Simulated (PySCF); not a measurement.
# MeSi(SMe)3: NMR shifts

Aim: predict the NMR shifts of MeSi(SMe)3 (`CS[Si](C)(SC)SC`).

Programs: PySCF 2.14.0, with density-fitted response routines of our own. Each step states its level of theory. These are calculated values for one molecule in the gas phase, unless marked as measured. Atoms are numbered from 0 throughout.

### Step 1. The molecule as given

20 atoms, charge 0, multiplicity 1; geometry from: GFN2-xTB.

Bonds of the start (Å): C0–S1 1.82, S1–Si2 2.16, Si2–C3 1.90, Si2–S4 2.17, S4–C5 1.82, Si2–S6 2.15, S6–C7 1.82, C0–H8 1.08, C0–H9 1.09, C0–H10 1.09, C3–H11 1.09, C3–H12 1.09, C3–H13 1.09, C5–H14 1.09, C5–H15 1.08, C5–H16 1.09, C7–H17 1.09, C7–H18 1.08, C7–H19 1.08.

### Step 2. NMR shieldings: PBE0/pcSseg-1

What the job is given:

```
{"job": {"kind": "nmr", "xc": "PBE0", "basis": "pcSseg-1"}, "charge": 0, "multiplicity": 1}
C     -2.542068    -1.524481     0.380461
S     -1.866286    -0.655757    -1.070124
Si     0.127233    -0.209235    -0.374625
C      1.134847     0.330222    -1.893395
S      0.044688     1.367410     1.114409
C     -0.995069     2.565463     0.225717
S      0.952507    -1.953414     0.581830
C      2.469394    -1.231774     1.273245
H     -3.547672    -1.831702     0.114415
H     -1.923953    -2.389871     0.595762
H     -2.567298    -0.848765     1.229793
H      1.393133    -0.526204    -2.509021
H      2.055490     0.825480    -1.597241
H      0.562767     1.018385    -2.508111
H     -1.826299     2.048489    -0.243990
H     -1.357553     3.271600     0.964875
H     -0.396318     3.078959    -0.519461
H      3.149588    -0.978477     0.466677
H      2.216880    -0.353342     1.857468
H      2.910840    -1.992308     1.908280
```

With the program's defaults for keys left out, this is: GIAO PBE0/pcSseg-1 NMR shielding, non-relativistic, gas phase.

Predict these results of the whole session: 13C shifts against TMS (PBE0/pcSseg-1, means over atoms taken as alike); 1H shifts against TMS (PBE0/pcSseg-1, means over atoms taken as alike); 33S shifts against CS2 (PBE0/pcSseg-1, means over atoms taken as alike); 29Si shifts against TMS (PBE0/pcSseg-1).

As calculated:

```
                                                               quantity                 value
13C shifts against TMS (PBE0/pcSseg-1, means over atoms taken as alike)         13.1, 6.3 ppm
 1H shifts against TMS (PBE0/pcSseg-1, means over atoms taken as alike)        2.15, 0.62 ppm
33S shifts against CS2 (PBE0/pcSseg-1, means over atoms taken as alike)              -158 ppm
                                29Si shifts against TMS (PBE0/pcSseg-1)              55.9 ppm
                               measured, and computed on the same scale  Si2 δ 34.0, 55.9 ppm
```

At PBE0/pcSseg-1: The largest span, 238 ppm, is at S1, S4, S6, where the paramagnetic term is -398 ppm. The one measured 29Si shift is missed by +21.9 ppm (computed less measured, unscaled). Vibration, temperature and solvent are missing from the calculation, and it holds one conformer, so part of the miss against the measured shifts is not the functional's.

**Sources of the measured values.**

U. Herzog, Habilitationsschrift, TU Bergakademie Freiberg, 2002/2003 reports, for a solution: 29Si shift of Si2 against TMS 34 ppm.

Run time: the PBE0/pcSseg-1 NMR shielding run behind this (20 atoms in its input) took 62 s of wall time on one thread (processor not recorded).
